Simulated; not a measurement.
**AsHF2 (singlet): correlated methods under varied settings at a displaced geometry (v2)**

What do other methods and options give for AsHF2 (singlet) at this geometry, and how long do they take?

Program: an electronic-structure code, Gaussian basis. Level of theory: the settings change from run to run. These are calculated values, not measurements.

19 further runs of the same task are left out: 6 for a known fault of the program, 4 that didn't finish, 9 set aside as unsound or not needed.

## 1. The geometry

The geometry is a PBE0/def2-TZVP stationary point (not a proven minimum) with its atoms shifted at random (size 0.100 Å). No spin-orbit coupling is included. The filled d shell of As may be among the frozen orbitals whatever the setting's name suggests; the logs give the count.

4 atoms, charge 0, spin multiplicity 1.

Atoms are counted from 1 here; the program's logs count them from 0.

Bond lengths: As1–F2 1.744 Å, As1–F3 1.725 Å, As1–H4 1.560 Å. Angles: F2–As1–F3 96.6°, F2–As1–H4 91.0°, F3–As1–H4 92.1°.

## 2. BCCD(T) on RHF/cc-pVDZ

in.yaml reads:

```yaml
crystal:
  periodic: [false, false, false]
  atoms:
    - {symbol: As, position_ang: [0.079743, -0.376399, -0.002694]}
    - {symbol: F, position_ang: [-0.157221, 0.777166, -1.289308]}
    - {symbol: F, position_ang: [-0.080602, 0.744744, 1.298927]}
    - {symbol: H, position_ang: [-1.444743, -0.707804, 0.018934]}
basis:
  gaussian: {orbitals: cc-pVDZ}
magnetization: {spin_polarized: false}
correlation: {method: bccd_t, electrons: outside_noble_gas}
accuracy: high
output: {forces: true}
```

Run with:

```console
> dft run in.yaml --threads 1 --pin off --events-out ev --progress --plain --max-ram 2393MiB
```

Standard output, shortened:

```text
Functional definition: HF
  name "HF"
  cite "Fock, Z. Phys. 61, 126 (1930) doi:10.1007/BF01340294"
  parent pbe
[...]
1243 factors; integrals over basis functions are off by at most 4.5e-9 eV
[...]
mean field -66223.06897814 eV, -2433.6528973383 hartree, gradient 2.4e-8 eV, S^2 0.000000; 0 other end points of the search recorded, 0 dependent functions left out
16 core orbitals not correlated: weight in the atoms' cores, before any rotation towards them, 0.997 or more for the frozen orbitals, at most 0.002 for the correlated occupied ones
reference -66223.06897814 eV, -2433.6528973383 hartree; 10, 10 occupied and 34, 34 virtual orbitals, 1243 factors
second order -13.16021437 eV of doubles, -0.00000000 eV of singles
cycle   1  -13.17142194 eV  change   -1.1e-2 eV  update   9.5e-2
[...]
cycle  22  -13.57040407 eV  change  -8.5e-10 eV  update   1.5e-9
perturbative correction -0.30103489 eV, -0.0110628280 hartree
[...]
Total energy: -66236.94041710 eV, -2434.1626633177 hartree
Atom 0 at     0.079743    -0.376399    -0.002694 Å, force    -0.684222    -0.797828    -0.448091 eV/Å
Atom 1 at    -0.157221     0.777166    -1.289308 Å, force     0.178632     0.360372    -0.508541 eV/Å
Atom 2 at    -0.080602     0.744744     1.298927 Å, force     0.115025     0.702185     0.928204 eV/Å
Atom 3 at    -1.444743    -0.707804     0.018934 Å, force     0.390565    -0.264729     0.028428 eV/Å
Dipole moment:     0.069245    -0.517754     0.010871 e Å
```

Wall time 32 s (1 thread of Intel Xeon at 2.50GHz, shared host); peak memory 0.29 GiB.

From the report: correlation -13.8714 eV; largest double amplitude 0.07.

## 3. CCSDTQ/STO-3G

in.yaml: that of step 2 with these lines changed.

```diff
@@ -8,6 +8,5 @@
 basis:
-  gaussian: {orbitals: cc-pVDZ}
+  gaussian: {orbitals: STO-3G}
 magnetization: {spin_polarized: false}
-correlation: {method: bccd_t, electrons: outside_noble_gas}
-accuracy: high
-output: {forces: true}
+hamiltonian: {xc: {name: PBE}}
+correlation: {method: ccsdtq, electrons: outside_noble_gas}
```

Same command.

Standard output, shortened:

```text
Functional definition: PBE
  name "PBE"
  cite "Perdew, Burke & Ernzerhof, Phys. Rev. Lett. 77, 3865 (1996) doi:10.1103/PhysRevLett.77.3865"
  parent pbe
[...]
431 factors; integrals over basis functions are off by at most 5.9e-8 eV
[...]
mean field -65507.34443537 eV, -2407.3505055270 hartree, gradient 2.2e-6 eV, S^2 0.000000; 0 other end points of the search recorded, 0 dependent functions left out
16 core orbitals not correlated, not the lowest: weight in the atoms' cores, before any rotation towards them, 0.978 or more for the frozen orbitals, at most 0.019 for the correlated occupied ones
reference -65466.82712375 eV, -2405.8615217887 hartree; 10, 10 occupied and 3, 3 virtual orbitals, 431 factors
second order -2.63942232 eV of doubles, -1.03137570 eV of singles
cycle   1  -3.03249777 eV  change    5.5e-1 eV  update   1.4e-1
[...]
cycle  17  -3.75823280 eV  change    1.1e-6 eV  update   5.5e-7
Total energy: -65470.58535655 eV, -2405.9996342966 hartree
```

It took 17 s on 1 thread of Intel Xeon at 2.50GHz, shared host.

From the report: correlation -3.7582 eV; T1 0.028; largest double amplitude 0.06. The orbitals are Kohn-Sham ones, so correlation energy and T1 don't compare with those on Hartree-Fock orbitals.

## 4. CCSD on UHF/cc-pVDZ

in.yaml: that of step 3 with these lines changed.

```diff
@@ -8,5 +8,6 @@
 basis:
-  gaussian: {orbitals: STO-3G}
-magnetization: {spin_polarized: false}
-hamiltonian: {xc: {name: PBE}}
-correlation: {method: ccsdtq, electrons: outside_noble_gas}
+  gaussian: {orbitals: cc-pVDZ}
+magnetization: {spin_polarized: true, initial_magnetization: 0}
+correlation: {method: ccsd, electrons: outside_noble_gas}
+accuracy: high
+output: {forces: true}
```

Launched as before.

Standard output, shortened:

```text
Functional definition: HF
  name "HF"
  cite "Fock, Z. Phys. 61, 126 (1930) doi:10.1007/BF01340294"
  parent pbe
[...]
1243 factors; integrals over basis functions are off by at most 4.5e-9 eV
[...]
mean field -66223.06897814 eV, -2433.6528973383 hartree, gradient 1.6e-8 eV, S^2 0.000000; 0 other end points of the search recorded, 0 dependent functions left out
16 core orbitals not correlated: weight in the atoms' cores, before any rotation towards them, 0.997 or more for the frozen orbitals, at most 0.002 for the correlated occupied ones
reference -66223.06897814 eV, -2433.6528973383 hartree; 10, 10 occupied and 34, 34 virtual orbitals, 1243 factors
second order -13.16021437 eV of doubles, -0.00000000 eV of singles
cycle   1  -13.18298447 eV  change   -2.3e-2 eV  update   9.5e-2
[...]
cycle  21  -13.60536626 eV  change   -1.4e-9 eV  update   1.8e-9
[...]
Total energy: -66236.67434440 eV, -2434.1528853264 hartree
Atom 0 at     0.079743    -0.376399    -0.002694 Å, force    -0.765828    -0.668585    -0.445597 eV/Å
Atom 1 at    -0.157221     0.777166    -1.289308 Å, force     0.192071     0.286496    -0.406466 eV/Å
Atom 2 at    -0.080602     0.744744     1.298927 Å, force     0.122016     0.629725     0.824041 eV/Å
Atom 3 at    -1.444743    -0.707804     0.018934 Å, force     0.451741    -0.247636     0.028022 eV/Å
Dipole moment:     0.070127    -0.535749     0.011042 e Å
```

Run time: 46 s. Hardware: 1 thread of Intel Xeon at 2.50GHz, shared host; peak memory 0.33 GiB.

From the report: ⟨S²⟩ of the determinant 0.000 (pure singlet: 0.00); correlation -13.6054 eV; T1 0.015; largest double amplitude 0.07.

## 5. BCCD(T) on RHF/STO-3G

in.yaml reads:

```yaml
crystal:
  periodic: [false, false, false]
  atoms:
    - {symbol: As, position_ang: [0.079743, -0.376399, -0.002694]}
    - {symbol: F, position_ang: [-0.157221, 0.777166, -1.289308]}
    - {symbol: F, position_ang: [-0.080602, 0.744744, 1.298927]}
    - {symbol: H, position_ang: [-1.444743, -0.707804, 0.018934]}
basis:
  gaussian: {orbitals: STO-3G}
magnetization: {spin_polarized: false}
correlation: {method: bccd_t, electrons: outside_noble_gas, diis_vectors: 4}
scf: {lower_state_search: off}
```

The command is unchanged.

Standard output, shortened:

```text
Functional definition: HF
  name "HF"
  cite "Fock, Z. Phys. 61, 126 (1930) doi:10.1007/BF01340294"
  parent pbe
[...]
338 factors; integrals over basis functions are off by at most 2.8e-5 eV
[...]
mean field -65468.26952846 eV, -2405.9145291840 hartree, gradient 7.7e-7 eV, S^2 0.000000; 0 other end points of the search recorded, 0 dependent functions left out
16 core orbitals not correlated, not the lowest: weight in the atoms' cores, before any rotation towards them, 0.970 or more for the frozen orbitals, at most 0.031 for the correlated occupied ones
reference -65468.26952846 eV, -2405.9145291840 hartree; 10, 10 occupied and 3, 3 virtual orbitals, 338 factors
second order -1.80491699 eV of doubles, -0.00000000 eV of singles
cycle   1  -2.18119395 eV  change   -3.8e-1 eV  update   7.7e-2
[...]
cycle  10  -2.43384040 eV  change   -1.4e-6 eV  update   7.8e-6
perturbative correction -0.11235734 eV, -0.0041290561 hartree
Total energy: -65470.81572620 eV, -2406.0081002252 hartree
Checks for a lower state left out: stability, starts, cluster_reference, orbital_swaps, neighbouring_geometries, increment
```

Wall time 1.2 s (1 thread of Intel Xeon at 2.50GHz, shared host).

From the report: correlation -2.5462 eV; largest double amplitude 0.06.

## 6. CCSD on RHF/cc-pVDZ

in.yaml: that of step 5 with these lines changed.

```diff
@@ -8,5 +8,5 @@
 basis:
-  gaussian: {orbitals: STO-3G}
+  gaussian: {orbitals: cc-pVDZ}
 magnetization: {spin_polarized: false}
-correlation: {method: bccd_t, electrons: outside_noble_gas, diis_vectors: 4}
-scf: {lower_state_search: off}
+correlation: {method: ccsd, electrons: outside_noble_gas}
+scf: {lower_state_search: full}
```

Same command.

Standard output, shortened:

```text
Functional definition: HF
  name "HF"
  cite "Fock, Z. Phys. 61, 126 (1930) doi:10.1007/BF01340294"
  parent pbe
[...]
630 factors; integrals over basis functions are off by at most 1.0e-3 eV
[...]
mean field -66223.06843010 eV, -2433.6528771982 hartree, gradient 1.3e-6 eV, S^2 0.000000; 0 other end points of the search recorded, 0 dependent functions left out
16 core orbitals not correlated: weight in the atoms' cores, before any rotation towards them, 0.997 or more for the frozen orbitals, at most 0.002 for the correlated occupied ones
reference -66223.06843010 eV, -2433.6528771982 hartree; 10, 10 occupied and 34, 34 virtual orbitals, 630 factors
second order -13.16015926 eV of doubles, -0.00000000 eV of singles
cycle   1  -13.18295502 eV  change   -2.3e-2 eV  update   9.5e-2
[...]
cycle  10  -13.60533403 eV  change   -4.3e-6 eV  update   6.7e-6
Total energy: -66236.67376413 eV, -2434.1528640018 hartree
```

It took 6.5 s on 1 thread of Intel Xeon at 2.50GHz, shared host.

From the report: correlation -13.6053 eV; T1 0.015; largest double amplitude 0.07.

## 7. The runs in one table

Where basis and cores are those of an earlier RCCSDT(Q)/cc-pVDZ run (-66236.9851 eV), and the state is the same kind, the miss against it is given.

| level | correlated | functions | energy (eV) | from RCCSDT(Q) (meV) | time |
| --- | --- | --- | --- | --- | --- |
| BCCD(T) on RHF/cc-pVDZ | outside noble gas | 60 | -66236.9404 | 44.6 | 32 s |
| CCSDTQ/STO-3G (on PBE orbitals) | outside noble gas | 29 | -65470.5854 |  | 17 s |
| CCSD on UHF/cc-pVDZ | outside noble gas | 60 | -66236.6743 | 310.7 | 46 s |
| BCCD(T) on RHF/STO-3G | outside noble gas | 29 | -65470.8157 |  | 1.2 s |
| CCSD on RHF/cc-pVDZ | outside noble gas | 60 | -66236.6738 | 311.3 | 6.5 s |

## 8. What came out

| quantity | value |
| --- | --- |
| runs | 5 |
| quickest | BCCD(T) on RHF/STO-3G, 1.2 s |
| slowest | CCSD on UHF/cc-pVDZ, 46 s |

In words: Total energies in different bases, with other cores or another treatment of relativity can't be set against each other. CCSD on UHF/cc-pVDZ took 39 times as long as BCCD(T) on RHF/STO-3G; the jobs differ in more than the method. Among the correlated runs with a miss given, it spans +45 to +311 meV.
